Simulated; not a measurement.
# Y2AlSi2(001) (Immm bulk, slab 7 Å thick) with one Y vacancy in a 2 × 1 cell: simulated STM

Aim: relax Y2AlSi2(001) (Immm bulk, slab 7 Å thick) with one Y vacancy in a 2 × 1 cell, then simulate its STM images at several biases.

Computed with an electronic-structure code (DFT PBE, scalar-relativistic, plane waves, PAW, unless a step's input says otherwise).

## Step 1: Starting point

It takes space group Pmm2 (No. 25, orthorhombic). Conventional cell: a = 5.748 Å, b = 8.100 Å, c = 26.831 Å, α = 90.00°, β = 90.00°, γ = 90.00°. Around Al (site symmetry mm2) lie 4 Si at 2.62 Å. Si (site symmetry 1) has 1 Si at 2.42 Å and 2 Al at 2.62 Å and 3 Y at 2.99 to 3.00 Å as nearest neighbours. Around Y (site symmetry mm2) lie 6 Si at 2.99 to 3.00 Å and 4 Al at 3.22 to 3.41 Å. Y (site symmetry m) is surrounded by 6 Si at 2.99 to 3.00 Å and 4 Al at 3.22 to 3.41 Å. Al (site symmetry m) has 4 Si at 2.62 Å as nearest neighbours. Si (site symmetry m) is surrounded by 1 Si at 2.42 Å and 2 Al at 2.62 Å and 5 Y at 2.99 to 3.00 Å. Only part of the 11 independent sites is listed.

Coordinates:

```xyz
19
Lattice="8.1000 0.0000 0.0000 0.0000 5.7480 0.0000 0.0000 0.0000 26.8312" Properties=species:S:1:pos:R:3 pbc="T T T"
Al    2.0250    2.8740   10.0000
Al    6.0750    2.8740   10.0000
Si    0.0000    4.5398   10.0000
Si    4.0500    4.5398   10.0000
Si    0.0000    1.2082   10.0000
Si    4.0500    1.2082   10.0000
Y     2.0250    0.0000   11.8318
Y     6.0750    0.0000   11.8318
Y     0.0000    2.8740   12.4997
Y     4.0500    2.8740   12.4997
Al    0.0000    0.0000   14.3315
Al    4.0500    0.0000   14.3315
Si    2.0250    1.6658   14.3315
Si    6.0750    1.6658   14.3315
Si    2.0250    4.0822   14.3315
Si    6.0750    4.0822   14.3315
Y     0.0000    2.8740   16.1633
Y     4.0500    2.8740   16.1633
Y     6.0750    0.0000   16.8312
```

Slab cut from the bulk at the bulk's listed lattice constants, lower half held.

## Step 2: Relaxing the atoms

input.yaml reads:

```yaml
crystal:
  lattice:
    - [8.1, 0.0, 0.0]
    - [0.0, 5.748, 0.0]
    - [0.0, 0.0, 26.8312085274]
  atoms:
    - { symbol: Al, position: [0.25, 0.5, 0.3727003198] }
    - { symbol: Al, position: [0.75, 0.5, 0.3727003198] }
    - { symbol: Si, position: [0.0, 0.7898, 0.3727003198] }
    - { symbol: Si, position: [0.5, 0.7898, 0.3727003198] }
    - { symbol: Si, position: [0.0, 0.2102, 0.3727003198] }
    - { symbol: Si, position: [0.5, 0.2102, 0.3727003198] }
    - { symbol: "Y", position: [0.25, 0.0, 0.4409712405] }
    - { symbol: "Y", position: [0.75, 0.0, 0.4409712405] }
    - { symbol: "Y", position: [0.0, 0.5, 0.4658645397] }
    - { symbol: "Y", position: [0.5, 0.5, 0.4658645397] }
    - { symbol: Al, position: [0.0, 0.0, 0.5341354603] }
    - { symbol: Al, position: [0.5, 0.0, 0.5341354603] }
    - { symbol: Si, position: [0.25, 0.2898, 0.5341354603] }
    - { symbol: Si, position: [0.75, 0.2898, 0.5341354603] }
    - { symbol: Si, position: [0.25, 0.7102, 0.5341354603] }
    - { symbol: Si, position: [0.75, 0.7102, 0.5341354603] }
    - { symbol: "Y", position: [0.0, 0.5, 0.602406381] }
    - { symbol: "Y", position: [0.5, 0.5, 0.602406381] }
    - { symbol: "Y", position: [0.75, 0.0, 0.6272996802] }
basis:
  ecutwfc: 420
  fft_grid_basis: typed
kpoints:
  mp_grid: { grid: [3, 5, 1] }
hamiltonian:
  xc: pbe
scf:
  occupations: { method: gaussian, width: 0.1 }
output:
  forces: true
  eigenvalues: true
efield:
  axis: 3
  dipole_correction: true
  ramp_width: 0.04
relax:
  adjacent_minimum: "off"
  f_tol: 0.04
  max_steps: 40
  constraints: [{ sites: [0, 1, 2, 3, 4, 5, 6, 7, 8, 9] }]
```

Run with:

```bash
> dft run input.yaml --threads 2 --pin off --max-ram 4423MiB --backend cpu --events-out ev --progress --plain --runs-dir out
```

Output:

```text
Warning: RAYON_NUM_THREADS=2 ignored (pool sized by the plan → 2); use --threads N
Engine: dft, x86_64-unknown-linux-gnu
Pseudopotentials: kind: paw
Pseudopotential: Al, paw, valence charge 3, recommended cutoff 420 eV (normal), Al.paw
Pseudopotential: Si, paw, valence charge 4, recommended cutoff 420 eV (normal), Si.paw
Pseudopotential: Y, paw, valence charge 11, recommended cutoff 420 eV (normal), Y.paw
Functional definition: PBE
  parameter kappa = 0.804
  parameter beta = 0.06672455060314922
  exchange = pbe_x(kappa = kappa, mu = beta*pi^2/3)
  correlation = pbe_c(beta = beta)
Crystal: 19 atoms, lattice volume = 1249.229 Å³
Basis set: ecut = 420 eV, 24481 PW (Γ), exchange–correlation on 120×80×360 points (8 copies of the dense FFT grid, shifted against one another)
Bands: 80, of which v1, the nominal top of the filled ones, is band 61 counted from 1 (60 counted from 0)
Symmetry: 4 space group operations
Space group: Pmm2 (ITA 25), of the structure as read, at distance tolerance 1.1e-4 Å
k-points: 6 of 15
Non-local potential: Al, projectors of the file, l = 0: 2, l = 1: 2, l = 2: 1
Non-local potential: Si, projectors of the file, l = 0: 2, l = 1: 2, l = 2: 2
Non-local potential: Y, projectors of the file, l = 0: 3, l = 1: 2, l = 2: 2, l = 3: 1
PAW form: soft (Blöchl's): semilocal exchange-correlation on the pseudo side does not see the compensation charge
PAW one-centre angular grid: Al, 110 points (default); XC on 64 Gauss nodes
PAW one-centre angular grid: Si, 110 points (default); XC on 64 Gauss nodes
PAW one-centre angular grid: Y, 590 points (default); XC on 64 Gauss nodes
Initial density: superposition of atomic densities (neutral atoms: chi_scale 0, normalization atom), corrected by the library's trained network
Initial wavefunctions: pseudopotential atomic-orbital guess
Functional: x = pbe(κ = 0.804, μ = 0.2195149727645171), c = pbe(β = 0.06672455060314922)
SCF iter   1: F=—  HF=-34180.181520 eV  |F-HF|=—  |Δ(HF+E_count)|=         —  Δρ=3.73e-3  dr2=6.88e0  ethr=1.77e-3  p=0.511 e·Å  D=7.40e-2 V/Å  ΔV_dip=-1.99 eV  dr2_dipole=2.81e0  V_vac-E_F(+/−)=2.84/4.82 eV  ⟨swp⟩=13.5  Hψ=2833  notcnv=0
efield: sawtooth ramp at fractional position 0.9800 (placed from the atoms, in the widest stretch of the axis that holds none; the zero of the levels goes with the place), width 0.0400; the density the first Hamiltonian is built on has a dipole p = 0.511 e·Å; the dipole correction subtracts the counter field D = 7.40e-2 V/Å, which shifts the + side's vacuum level by -1.99 eV against the − side's; the planar-averaged density in the ramp window peaks in size at 1.7e-6 e/Å³
preconditioner: auto → LDOS  [metal: Δε(μ)=0.004 eV  Ē_g=4.961 eV  σ=0.100 eV  W_gap=0.02  n_scr=132 (ndim 8)  ℏωp=8.5 eV  f_vac=0.589  D(μ)=13.72/eV (n_scr^D=60)  β→1.0]
SCF iter   2: F=—  HF=-34180.007568 eV  |F-HF|=—  |Δ(HF+E_count)|=   1.74e-1  Δρ=1.35e-3  dr2=2.42e-1  ethr=1.77e-3  p=0.417 e·Å  D=6.04e-2 V/Å  ΔV_dip=-1.62 eV  dr2_dipole=7.74e-2  V_vac-E_F(+/−)=3.04/4.66 eV  ⟨swp⟩=2.0  Hψ=571  notcnv=0  defer=23
SCF iter   3: F=—  HF=-34180.003050 eV  |F-HF|=—  |Δ(HF+E_count)|=   4.52e-3  Δρ=3.50e-4  dr2=3.20e-2  ethr=2.00e-4  p=0.424 e·Å  D=6.14e-2 V/Å  ΔV_dip=-1.65 eV  dr2_dipole=1.31e-2  V_vac-E_F(+/−)=3.04/4.69 eV  ⟨swp⟩=1.3  Hψ=458  notcnv=0  defer=57
SCF iter   4: F=—  HF=-34180.003896 eV  |F-HF|=—  |Δ(HF+E_count)|=   8.46e-4  Δρ=1.15e-4  dr2=1.64e-3  ethr=2.64e-5  p=0.417 e·Å  D=6.03e-2 V/Å  ΔV_dip=-1.62 eV  dr2_dipole=6.27e-4  V_vac-E_F(+/−)=3.06/4.68 eV  ⟨swp⟩=1.3  Hψ=482  notcnv=0  defer=38
SCF iter   5: F=—  HF=-34180.004015 eV  |F-HF|=—  |Δ(HF+E_count)|=   1.19e-4  Δρ=5.56e-5  dr2=9.74e-5  ethr=1.36e-6  p=0.413 e·Å  D=5.98e-2 V/Å  ΔV_dip=-1.61 eV  dr2_dipole=9.46e-7  V_vac-E_F(+/−)=3.07/4.68 eV  ⟨swp⟩=2.3  Hψ=733  notcnv=0  defer=38
SCF iter   6: F=—  HF=-34180.004015 eV  |F-HF|=—  |Δ(HF+E_count)|=   4.27e-7  Δρ=1.94e-5  dr2=4.37e-5  ethr=3.31e-8  p=0.412 e·Å  D=5.97e-2 V/Å  ΔV_dip=-1.60 eV  dr2_dipole=4.57e-6  V_vac-E_F(+/−)=3.08/4.68 eV  ⟨swp⟩=24.2  Hψ=2951  notcnv=0
SCF iter   7: F=-34180.004014 eV  HF=-34180.004017 eV  |F-HF|=2.49e-6  |Δ(HF+E_count)|=   1.21e-6  Δρ=6.89e-6  dr2=3.82e-6  ethr=3.31e-8  p=0.411 e·Å  D=5.96e-2 V/Å  ΔV_dip=-1.60 eV  dr2_dipole=1.04e-6  V_vac-E_F(+/−)=3.08/4.68 eV  ⟨swp⟩=9.8  Hψ=1751  notcnv=0
SCF 1 converged in 7 iterations: F = -34180.004014 eV  dr2 = 3.82e-6
relax step   1: F+E_penalty+E_count = -34180.00401420 eV  Δ(F+E_penalty+E_count) = +0.000e0 eV  max|allowed force component| = 5.156e-1 eV/Å  Δτ_max = 0.0000 Å  (7 SCF iters, dr2 threshold 4.00e-5 eV, accepted)
[... 13 lines left out ...]
relax step   2: F+E_penalty+E_count = -34180.12654960 eV  Δ(F+E_penalty+E_count) = -1.225e-1 eV  max|allowed force component| = 3.134e-1 eV/Å  Δτ_max = 0.1443 Å  (7 SCF iters, dr2 threshold 1.66e-5 eV, accepted)
[... 9 lines left out ...]
relax step   3: F+E_penalty+E_count = -34180.15482970 eV  Δ(F+E_penalty+E_count) = -2.828e-2 eV  max|allowed force component| = 6.389e-2 eV/Å  Δτ_max = 0.0422 Å  (6 SCF iters, dr2 threshold 6.14e-6 eV, accepted)
[... 10 lines left out ...]
relax step   4: F+E_penalty+E_count = -34180.15683503 eV  Δ(F+E_penalty+E_count) = -2.005e-3 eV  max|allowed force component| = 1.352e-1 eV/Å  Δτ_max = 0.0391 Å  (7 SCF iters, accepted)
[... 9 lines left out ...]
relax step   5: F+E_penalty+E_count = -34180.16014517 eV  Δ(F+E_penalty+E_count) = -3.310e-3 eV  max|allowed force component| = 1.139e-2 eV/Å  Δτ_max = 0.0149 Å  (6 SCF iters, accepted)
SCF converged after 6 iterations
Free energy (F): -34180.160145 eV
Harris-Foulkes:  -34180.160145 eV  (|F-HF|=1.94e-8)
Internal energy: -34180.091720 eV  (E = F + TS)
E sigma→0 (E₀):  -34180.125933 eV
Entropy (-TS):   -0.068425 eV (-3.601 meV/atom)
Fermi energy:    0.552605 eV
Dipole field:    D = 0.063056 V/Å  (p = 0.435321 e·Å, saw-weighted, corrected)
Work function:   Φ+ = 2.9510 eV   Φ− = 4.6428 eV
Levels:          The Fermi level and band energies are counted from a zero that moves with the ramp; work functions are not
--- Per-component energies (eV) ---
  E_band       = -1714.567143
  E_kinetic    = 2545.901329
  E_local      = -66831.857453  (includes V_loc(G=0)·N_el)
  E_nonlocal   = 595.219727
  E_hartree    = 32130.828808
  E_xc         = -1811.901195
  E_vxc        = -1880.962651  (∫ρ·V_xc dr)
  E_paw        = -25747.393182  (= ΣΔE_a)
  E_vpaw       = -405.342585  (= ΣTr[D̂ρ^β])
  E_aug_tail   = 0.000065  (compensation charges beyond the density's cutoff)
  E_efield     = 0.013725  (sawtooth field / dipole correction)
  E_vefield    = 0.820916  (∫n·V_field dr)
  E_ewald      = 24939.096457
  E_smearing   = -0.068425  (= −TS)
  E_closure    = -0.000000  (closes the sum)
  Σ components = -34180.160145   (vs F -34180.160145, Δ=0.00e0)
--- Forces (eV/Å), atoms counted from 1 ---
  atom   1  Al     0.00000000     0.00000000     0.17988131
  atom   2  Al     0.00000000     0.00000000     0.19645613
  atom   3  Si     0.00292894     0.24688830    -0.10153996
  atom   4  Si    -0.00292894     0.24688830    -0.10153996
  atom   5  Si     0.00292894    -0.24688830    -0.10153996
  atom   6  Si    -0.00292894    -0.24688830    -0.10153996
  atom   7  Y      0.00000000     0.00000000    -0.40528381
  atom   8  Y      0.00000000     0.00000000    -0.47063659
  atom   9  Y     -0.00020798     0.00000000     0.45294914
  atom  10  Y      0.00020798     0.00000000     0.45294914
  atom  11  Al     0.01139302     0.00000000     0.00236675
  atom  12  Al    -0.01139302     0.00000000     0.00236675
  atom  13  Si     0.00000000    -0.00189133     0.00442070
  atom  14  Si     0.00000000     0.00645292    -0.00261642
  atom  15  Si     0.00000000     0.00189133     0.00442070
  atom  16  Si     0.00000000    -0.00645292    -0.00261642
  atom  17  Y     -0.00618162     0.00000000     0.00090202
  atom  18  Y      0.00618162     0.00000000     0.00090202
  atom  19  Y      0.00000000     0.00000000    -0.01047226
  max |Σ_I F_I| component: 1.71e-4 eV/Å
--- Band table (eV; the first three rows and the last of 6) ---
  k-point 0: bands = ["-42.5434", "-42.3509", "-42.3473", "-41.7432", "-41.6732", "-41.6309", "-41.6270", "-22.6622", "-22.5886", "-22.5619", "-22.5161", "-22.4899", "-22.3649", "-22.3363", "-22.2577", "-22.2547", "-21.9376", "-21.8579", "-21.8258", "-21.7992", "-21.7471", "-21.7382", "-21.7257", "-21.7093", "-21.7058", "-21.6909", "-21.5743", "-21.5338", "-9.4792", "-8.9124", "-8.4498", "-8.1117", "-5.8484", "-5.6114", "-5.3626", "-5.2698", "-5.1116", "-4.9843", "-4.5764", "-4.4777", "-3.8027", "-3.6435", "-3.3781", "-2.4463", "-2.2050", "-1.8913", "-1.8316", "-1.8075", "-1.3136", "-1.0732", "-0.9093", "-0.8605", "-0.6533", "-0.5010", "-0.3713", "-0.2990", "-0.1944", "-0.0962", "0.1316", "0.6092", "0.6572", "0.7360", "0.8885", "0.9867", "1.1027", "1.2700", "1.6020", "1.7668", "1.8817", "1.9136", "1.9365", "2.2588", "2.5403", "2.7468", "2.9127", "2.9413", "2.9857", "3.1031", "3.1684", "3.3091"]
[... 3 lines left out ...]
--- Relaxed structure (5 steps of the walk, 5 accepted, 0 SCFs on fresh bases) ---
  F+E_penalty+E_count = -34180.16014517 eV   max|allowed force component| = 1.139e-2 eV/Å
  atoms:
    - { symbol: Al, position: [0.24999999999999997, 0.4999999999999999, 0.3727003197999999] }
    - { symbol: Al, position: [0.7499999999999999, 0.4999999999999999, 0.3727003197999999] }
    - { symbol: Si, position: [0.0, 0.7897999999999998, 0.3727003197999999] }
    - { symbol: Si, position: [0.49999999999999994, 0.7897999999999998, 0.3727003197999999] }
    - { symbol: Si, position: [0.0, 0.21019999999999997, 0.3727003197999999] }
    - { symbol: Si, position: [0.49999999999999994, 0.21019999999999997, 0.3727003197999999] }
    - { symbol: Y, position: [0.24999999999999997, 0.0, 0.44097124049999986] }
    - { symbol: Y, position: [0.7499999999999999, 0.0, 0.44097124049999986] }
    - { symbol: Y, position: [0.0, 0.4999999999999999, 0.4658645396999999] }
    - { symbol: Y, position: [0.49999999999999994, 0.4999999999999999, 0.4658645396999999] }
    - { symbol: Al, position: [0.004810890864660556, 0.0, 0.5415063708827605] }
    - { symbol: Al, position: [0.4951891091353395, 0.0, 0.5415063708827605] }
    - { symbol: Si, position: [0.24999999999999997, 0.2915631978734339, 0.5354077319803806] }
    - { symbol: Si, position: [0.7499999999999999, 0.2863000170807013, 0.5336633258035506] }
    - { symbol: Si, position: [0.24999999999999997, 0.7084368021265662, 0.5354077319803806] }
    - { symbol: Si, position: [0.7499999999999999, 0.7136999829192985, 0.5336633258035506] }
    - { symbol: Y, position: [-0.009574754143309654, 0.4999999999999999, 0.5999558330890764] }
    - { symbol: Y, position: [0.5095747541433095, 0.4999999999999999, 0.5999558330890764] }
    - { symbol: Y, position: [0.7499999999999999, 0.0, 0.6255077844274803] }
```

Run time: 51 s. Hardware: 2 threads of AMD EPYC 9R45 (Zen 5), shared host; peak memory 1.7 GiB.

The steps of the relaxation:

| step | E - E(step 1) (eV/cell) | largest force component (eV/Å) |
| --- | --- | --- |
| 1 | 0.0000 | 0.5156 |
| 2 | -0.1225 | 0.3134 |
| 3 | -0.1508 | 0.0639 |
| 4 | -0.1528 | 0.1352 |
| 5 | -0.1561 | 0.0114 |

Step 1 is the start.

The cell repeats along c, and a dipole correction in the vacuum removes the field between the copies.

Atoms 1, 2, 3, 4, 5, 6, 7, 8, 9, 10 (counted from 1; the input counts from 0) are held at their places.

From the log: work function 2.95 eV (top face), 4.64 eV (bottom face); dipole along +c 0.435 e·Å per cell.

(Part 1 of 2 ends here.)
